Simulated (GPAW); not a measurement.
# NiAu3 (Pm-3m) in GPAW: equation of state with LDA

Aim: the equation of state of NiAu3 with LDA.

Program: GPAW 26.7.0. These are calculated values, not measurements. Logs are shortened: lines on timing, memory, paths and dates and some standing lists are left out, and cuts for length are marked. The log counts tension as positive stress, the text compression.

## 1. The crystal as given

It takes space group Pm-3m (No. 221, cubic). Conventional cell: a = 4.028 Å, b = 4.028 Å, c = 4.028 Å, α = 90.00°, β = 90.00°, γ = 90.00°. Au (site symmetry 4/mmm) has 8 Au at 2.85 Å and 4 Ni at 2.85 Å as nearest neighbours. Ni (site symmetry m-3m) has 12 Au at 2.85 Å as nearest neighbours.

The cell comes from a database or a generator and needn't be the stable form of this composition.

## 2. Equation of state, LDA, collinear spin, ferromagnetic start

File run.py:

```python
from ase import Atoms
from ase.eos import EquationOfState
from ase.io import Trajectory
from ase.units import GPa
from gpaw import GPAW, PW

atoms = Atoms(['Au', 'Au', 'Au', 'Ni'],
              cell=[[4.028168, 0.0, 0.0],
                    [0.0, 4.028168, 0.0],
                    [0.0, 0.0, 4.028168]],
              scaled_positions=[[0.5, 0.5, 0.0],
                                [0.0, 0.5, 0.5],
                                [0.5, 0.0, 0.5],
                                [0.0, 0.0, 0.0]],
              pbc=True)
atoms.set_initial_magnetic_moments([0.0, 0.0, 0.0, 1.0])

traj = Trajectory('eos.traj', 'w')
volumes, energies = [], []
for x in [0.94, 0.96, 0.98, 1.0, 1.02, 1.04, 1.06]:
    a = atoms.copy()
    a.set_cell(atoms.cell * x**(1 / 3), scale_atoms=True)
    calc = GPAW(mode=PW(600),
                xc='LDA',
                kpts={'size': (5, 5, 5), 'gamma': True},
                occupations={'name': 'fermi-dirac', 'width': 0.05},
                nbands=45,
                convergence={'density': 1e-05, 'energy': 1e-05},
                maxiter=150,
                txt=f'eos-{x:.2f}.txt')
    a.calc = calc
    energies.append(a.get_potential_energy(force_consistent=True))
    volumes.append(a.get_volume())
    p = -a.get_stress()[:3].mean() / GPa
    calc.write(f'eos-{x:.2f}.gpw')
    traj.write(a)
    print(f'{x:.2f} {volumes[-1]:10.4f} A^3 {energies[-1]:14.6f} eV {p:9.3f} GPa', flush=True)

v0, e0, B = EquationOfState(volumes, energies, eos='birchmurnaghan').fit()
print(f'V0 = {v0:.4f} A^3, E0 = {e0:.6f} eV, B0 = {B / GPa:.2f} GPa')
```

Potentials or basis: the program's PAW data sets (release 1.2.1) made for this functional, pw.

The run is started by

```bash
> OMP_NUM_THREADS=1 python run.py
```

What it wrote:

```text
__  _  _
 | _ |_)|_||  |
 |__||  | ||/\| - 26.7.0

Input parameters:
  mode=PW(ecut=600.0),
  convergence={'density': 1e-05, 'energy': 1e-05},
  kpts=MonkhorstPack(size=(5, 5, 5), gamma=True),
  maxiter=150,
  nbands=45,
  occupations=Occupations(name='fermi-dirac', width=0.05),
  xc=XC(name='LDA')

Diagonalizing LCAO Hamiltonian
Converting LCAO to pw mode
   .---------.
  /|         |
 * |         |
 |Au         |
 | |  Au     |
 | .---------.
 |/    Au   /
 Ni--------*

Atoms  # Å, Bohr magnetons
|   | symbol |        x |        y |        z |    initial magnetic moments |
|---|--------|----------|----------|----------|-----------------------------|
| 0 |     Au | 1.972969 | 1.972969 | 0.000000 | ( 0.0000,  0.0000,  0.0000) |
| 1 |     Au | 0.000000 | 1.972969 | 1.972969 | ( 0.0000,  0.0000,  0.0000) |
| 2 |     Au | 1.972969 | 0.000000 | 1.972969 | ( 0.0000,  0.0000,  0.0000) |
| 3 |     Ni | 0.000000 | 0.000000 | 0.000000 | ( 0.0000,  0.0000,  1.0000) |

Unit cell  # Å
| periodic |        x |        y |        z |  lengths |    angles |
|----------|----------|----------|----------|----------|-----------|
|      yes | 3.945937 | 0.000000 | 0.000000 | 3.945937 | 90.000000 |
|      yes | 0.000000 | 3.945937 | 0.000000 | 3.945937 | 90.000000 |
|      yes | 0.000000 | 0.000000 | 3.945937 | 3.945937 | 90.000000 |

Number of symmetries: 48
Symmetry operations  # r_c * U_cc + t_c -> r_c
|    | kind |            matrix            |
|----|------|------------------------------|
|  0 |  E   |  1, 0, 0,  0, 1, 0,  0, 0, 1 |
|  1 |  σ   |  1, 0, 0,  0, 1, 0,  0, 0,-1 |
|  2 |  σ   |  1, 0, 0,  0, 0, 1,  0, 1, 0 |
|  3 |  C4  |  1, 0, 0,  0, 0, 1,  0,-1, 0 |
|  4 |  C4  |  1, 0, 0,  0, 0,-1,  0, 1, 0 |
|  5 |  σ   |  1, 0, 0,  0, 0,-1,  0,-1, 0 |
|  6 |  σ   |  1, 0, 0,  0,-1, 0,  0, 0, 1 |
|  7 |  C2  |  1, 0, 0,  0,-1, 0,  0, 0,-1 |
|  8 |  σ   |  0, 1, 0,  1, 0, 0,  0, 0, 1 |
|  9 |  C2  |  0, 1, 0,  1, 0, 0,  0, 0,-1 |
| 10 |  C3  |  0, 1, 0,  0, 0, 1,  1, 0, 0 |
| 11 |  S6  |  0, 1, 0,  0, 0, 1, -1, 0, 0 |
| 12 |  S6  |  0, 1, 0,  0, 0,-1,  1, 0, 0 |
| 13 |  C3  |  0, 1, 0,  0, 0,-1, -1, 0, 0 |
| 14 |  C4  |  0, 1, 0, -1, 0, 0,  0, 0, 1 |
| 15 |  S4  |  0, 1, 0, -1, 0, 0,  0, 0,-1 |
| 16 |  C3  |  0, 0, 1,  1, 0, 0,  0, 1, 0 |
| 17 |  S6  |  0, 0, 1,  1, 0, 0,  0,-1, 0 |
| 18 |  σ   |  0, 0, 1,  0, 1, 0,  1, 0, 0 |
| 19 |  C4  |  0, 0, 1,  0, 1, 0, -1, 0, 0 |
| 20 |  C2  |  0, 0, 1,  0,-1, 0,  1, 0, 0 |
| 21 |  S4  |  0, 0, 1,  0,-1, 0, -1, 0, 0 |
| 22 |  S6  |  0, 0, 1, -1, 0, 0,  0, 1, 0 |
| 23 |  C3  |  0, 0, 1, -1, 0, 0,  0,-1, 0 |
| 24 |  S6  |  0, 0,-1,  1, 0, 0,  0, 1, 0 |
| 25 |  C3  |  0, 0,-1,  1, 0, 0,  0,-1, 0 |
| 26 |  C4  |  0, 0,-1,  0, 1, 0,  1, 0, 0 |
| 27 |  σ   |  0, 0,-1,  0, 1, 0, -1, 0, 0 |
| 28 |  S4  |  0, 0,-1,  0,-1, 0,  1, 0, 0 |
| 29 |  C2  |  0, 0,-1,  0,-1, 0, -1, 0, 0 |
| 30 |  C3  |  0, 0,-1, -1, 0, 0,  0, 1, 0 |
| 31 |  S6  |  0, 0,-1, -1, 0, 0,  0,-1, 0 |
| 32 |  C4  |  0,-1, 0,  1, 0, 0,  0, 0, 1 |
| 33 |  S4  |  0,-1, 0,  1, 0, 0,  0, 0,-1 |
| 34 |  S6  |  0,-1, 0,  0, 0, 1,  1, 0, 0 |
| 35 |  C3  |  0,-1, 0,  0, 0, 1, -1, 0, 0 |
| 36 |  C3  |  0,-1, 0,  0, 0,-1,  1, 0, 0 |
| 37 |  S6  |  0,-1, 0,  0, 0,-1, -1, 0, 0 |
| 38 |  σ   |  0,-1, 0, -1, 0, 0,  0, 0, 1 |
| 39 |  C2  |  0,-1, 0, -1, 0, 0,  0, 0,-1 |
| 40 |  σ   | -1, 0, 0,  0, 1, 0,  0, 0, 1 |
| 41 |  C2  | -1, 0, 0,  0, 1, 0,  0, 0,-1 |
| 42 |  C2  | -1, 0, 0,  0, 0, 1,  0, 1, 0 |
| 43 |  S4  | -1, 0, 0,  0, 0, 1,  0,-1, 0 |
| 44 |  S4  | -1, 0, 0,  0, 0,-1,  0, 1, 0 |
| 45 |  C2  | -1, 0, 0,  0, 0,-1,  0,-1, 0 |
| 46 |  C2  | -1, 0, 0,  0,-1, 0,  0, 0, 1 |
| 47 |  i   | -1, 0, 0,  0,-1, 0,  0, 0,-1 |

BZ-sampling:
  Number of BZ points: 125
  Number of IBZ points: 10

  Monkhorst-Pack size: [5, 5, 5]
  Monkhorst-Pack shift: [0, 0, 0]

K-points  # in reciprocal-cell coordinates
|   |                                coordinates |     weight |
|---|--------------------------------------------|------------|
| 0 | (  0.00000000,   0.00000000,   0.00000000) | 0.00800000 |
| 1 | (  0.20000000,   0.00000000,   0.00000000) | 0.04800000 |
| 2 | (  0.20000000,   0.20000000,   0.00000000) | 0.09600000 |
| 3 | (  0.20000000,   0.20000000,   0.20000000) | 0.06400000 |
| 4 | (  0.40000000,   0.00000000,   0.00000000) | 0.04800000 |
| 5 | (  0.40000000,   0.20000000,   0.00000000) | 0.19200000 |
| 6 | (  0.40000000,   0.20000000,   0.20000000) | 0.19200000 |
| 7 | (  0.40000000,   0.40000000,   0.00000000) | 0.09600000 |
| 8 | (  0.40000000,   0.40000000,   0.20000000) | 0.19200000 |
| 9 | (  0.40000000,   0.40000000,   0.40000000) | 0.06400000 |

Plane wave coefficients: 2103
Cutoff: 600.0 eV

Spin-components: 2 (collinear spins)
Bands:           45
Projectors:      24
Spin-degeneracy: 1
Datatype:        complex128

Parallelization:
  kpt:    1
  domain: 1
  band:   1

Density:
  Valence electrons: 49.0
  Components: 2
  Grid points: [24 24 24]
  Charge: 0.0  # |e|

Potential:
  Grid points: [24 24 24]

species:
  Au:
    name:    Gold
    Z:       79.0
    valence: 11
    core:    68
    charge:  0.0  # [|e|]
    compensation charges:
      type: gauss
      rc: 0.42  # [Å]
      lmax: 2
    cutoffs:
      filter: 2.33  # [Å]
      core: 2.81  # [Å]
    projectors
    | kind |    occ | energy [eV] | rcut [Å] |
    |------|--------|-------------|----------|
    |   6s |  1.000 |      -6.048 |    1.323 |
    |   6p |  0.000 |      -0.888 |    1.323 |
    |   5d | 10.000 |      -7.129 |    1.323 |
    |    s |        |      21.163 |    1.323 |
    |    p |        |      26.323 |    1.323 |
    |    d |        |      20.082 |    1.323 |

    Using partial waves for Au as LCAO basis

  Ni:
    name:    Nickel
    Z:       28.0
    valence: 16
    core:    12
    charge:  0.0  # [|e|]
    compensation charges:
      type: gauss
      rc: 0.36  # [Å]
      lmax: 2
    cutoffs:
      filter: 2.14  # [Å]
      core: 1.98  # [Å]
    projectors
    | kind |    occ | energy [eV] | rcut [Å] |
    |------|--------|-------------|----------|
    |   4s |  2.000 |      -5.858 |    1.164 |
    |   3p |  6.000 |     -71.266 |    1.207 |
    |   4p |  0.000 |      -1.338 |    1.207 |
    |   3d |  8.000 |      -9.141 |    1.138 |
    |    s |        |      21.353 |    1.164 |
    |    d |        |      18.071 |    1.138 |

    Using partial waves for Ni as LCAO basis

Reference energy: -1590241.314676  # eV

eigensolver:
  PPCG
  Converge bands: occupied
  niter=2

density mixing:
  MSR1-Mixer
  Pratt-step length: 0.05
  Maximum mixing coefficient: 0.75
  Old densities: 10
  SVD Regularization: 0.005
  Good broyden scale: 1.0
  Trust region scale: 1.0
  Backstep threshold: 4.0
  History deletion threshold: 6.0
  Fourier metric: weight=20.0, sigma=0.015

occupation numbers:
  Fermi-Dirac:
    width: 0.0500  # eV

poisson solver:
  ecut: 4800.0  # eV

xc functional:
  name: None

convergence criteria:
- Maximum integral of absolute [dens]ity change: 1e-05 electrons / valence electron
- Maximum [total energy] change in last 3 cyles: 1e-05 eV / valence electron
- Maximum integral of absolute [eigenst]ate change: 4e-08 eV^2 / valence electron
maximum number of iterations: 150

SCF iterations
|iter     | |      energy | eigst |  dens |  magmom |
|---------|-|-------------|-------|-------|---------|
|iter:   1| |  -27.084542 | +0.20 |       |  +1.0003|
|iter:   2| |  -23.993771 | -1.72 | -0.89 |  +0.9571|
|iter:   3| |  -22.105573 | -1.58 | -0.98 |  +0.7213|
|iter:   4| |  -22.006566 | -1.76 | -1.22 |  +0.7542|
|iter:   5| |  -21.158340 | -2.69 | -1.29 |  +0.6125|
|iter:   6| |  -21.109274 | -3.27 | -1.59 |  +0.3901|
|iter:   7| |  -21.128458 | -3.67 | -1.92 |  +0.0449|
|iter:   8| |  -21.137018 | -4.14 | -2.28 |  -0.0574|
|iter:   9| |  -21.135561 | -5.08 | -2.24 |  -0.0678|
|iter:  10| |  -21.133532 | -4.58 | -2.37 |  -0.0242|
|iter:  11| |  -21.133414 | -5.93 | -2.93 |  +0.0007|
|iter:  12| |  -21.133289c| -6.76 | -3.31 |  +0.0018|
|iter:  13| |  -21.133262c| -7.41c| -3.83 |  +0.0000|
|iter:  14| |  -21.133265c| -8.02c| -4.66 |  -0.0001|
|iter:  15| |  -21.133266c| -8.63c| -5.29c|  -0.0000|

Converged in 15 steps
Energy contributions relative to reference atoms: (reference = -1590241.314676)

Energy contributions:
  Kinetic:         -15.902343
  Coulomb:          14.637855
  Zero:              0.585570
  External:          0.000000
  Xc:              -20.450054
  Entropy:          -0.008587
  Spinorbit:         0.000000
  ----------------------------
  Free energy:     -21.137559
  Extrapolated:    -21.133266

dipole moment: (-21.518884, -21.518884, -21.518884)  # |e|*Ang

Total magnetic moment: (0.000000, 0.000000, -0.000016)

Local magnetic moments
|        x |        y |         z |
|----------|----------|-----------|
| 0.000000 | 0.000000 | -0.000001 |  # Au   0
| 0.000000 | 0.000000 | -0.000001 |  # Au   1
| 0.000000 | 0.000000 | -0.000001 |  # Au   2
| 0.000000 | 0.000000 |  0.000014 |  # Ni   3

Fermi level: 9.642
Eigenvalues  # (at kpt = [0.000, 0.000, 0.000])
| band index |      eig [eV] | occ [0-1] |      eig [eV] | occ [0-1] |
|------------|---------------|-----------|---------------|-----------|
|          0 |       -52.752 |     1.000 |       -52.752 |     1.000 |
|        ... |               |           |               |           |
|         16 |         8.111 |     1.000 |         8.111 |     1.000 |
|         17 |         8.111 |     1.000 |         8.111 |     1.000 |
|         18 |         8.111 |     1.000 |         8.111 |     1.000 |
|         19 |         9.157 |     1.000 |         9.157 |     1.000 |
|         20 |         9.157 |     1.000 |         9.157 |     1.000 |
|         21 |         9.434 |     0.985 |         9.434 |     0.985 |
[... 8 lines left out ...]
|         30 |        20.132 |     0.000 |        20.132 |     0.000 |
|         31 |        20.132 |     0.000 |        20.132 |     0.000 |
|        ... |               |           |               |           |
|         44 |        30.712 |     0.000 |        30.712 |     0.000 |

No gap
No difference between direct/indirect transitions

Stress tensor  # eV/Ang^3
|         x |         y |        z |
|-----------|-----------|----------|
|  0.008454 | -0.000000 | 0.000000 |
| -0.000000 |  0.008454 | 0.000000 |
|  0.000000 |  0.000000 | 0.008454 |

# Writing to eos-0.94.gpw (mode='')
```

It took 7.3 min on 1 thread of Arm Neoverse V1, shared host; peak memory 0.43 GiB.

What came out:

| Item | Value |
| --- | --- |
| Equilibrium volume | 15.26 Å³/atom (rough: see the caveat) |
| Bulk modulus | 204 GPa (rough) |

Energy against volume, from the lowest point:
| volume (Å³/atom) | energy (meV/atom) |
| --- | --- |
| 15.360 | 0.00 |
| 15.687 | 6.69 |
| 16.014 | 20.79 |
| 16.340 | 41.27 |
| 16.667 | 67.26 |
| 16.994 | 97.99 |
| 17.321 | 132.78 |

Caveat: with this Au data set, volumes or pressures lay over 1.5 % or 2 GPa off other programs in two to four cells of ten; the minimum lies near or beyond the end of the volumes run; the stock nickel data set gives pressures a few GPa off other programs. Spin-orbit coupling is left out, which matters for the levels of Au.
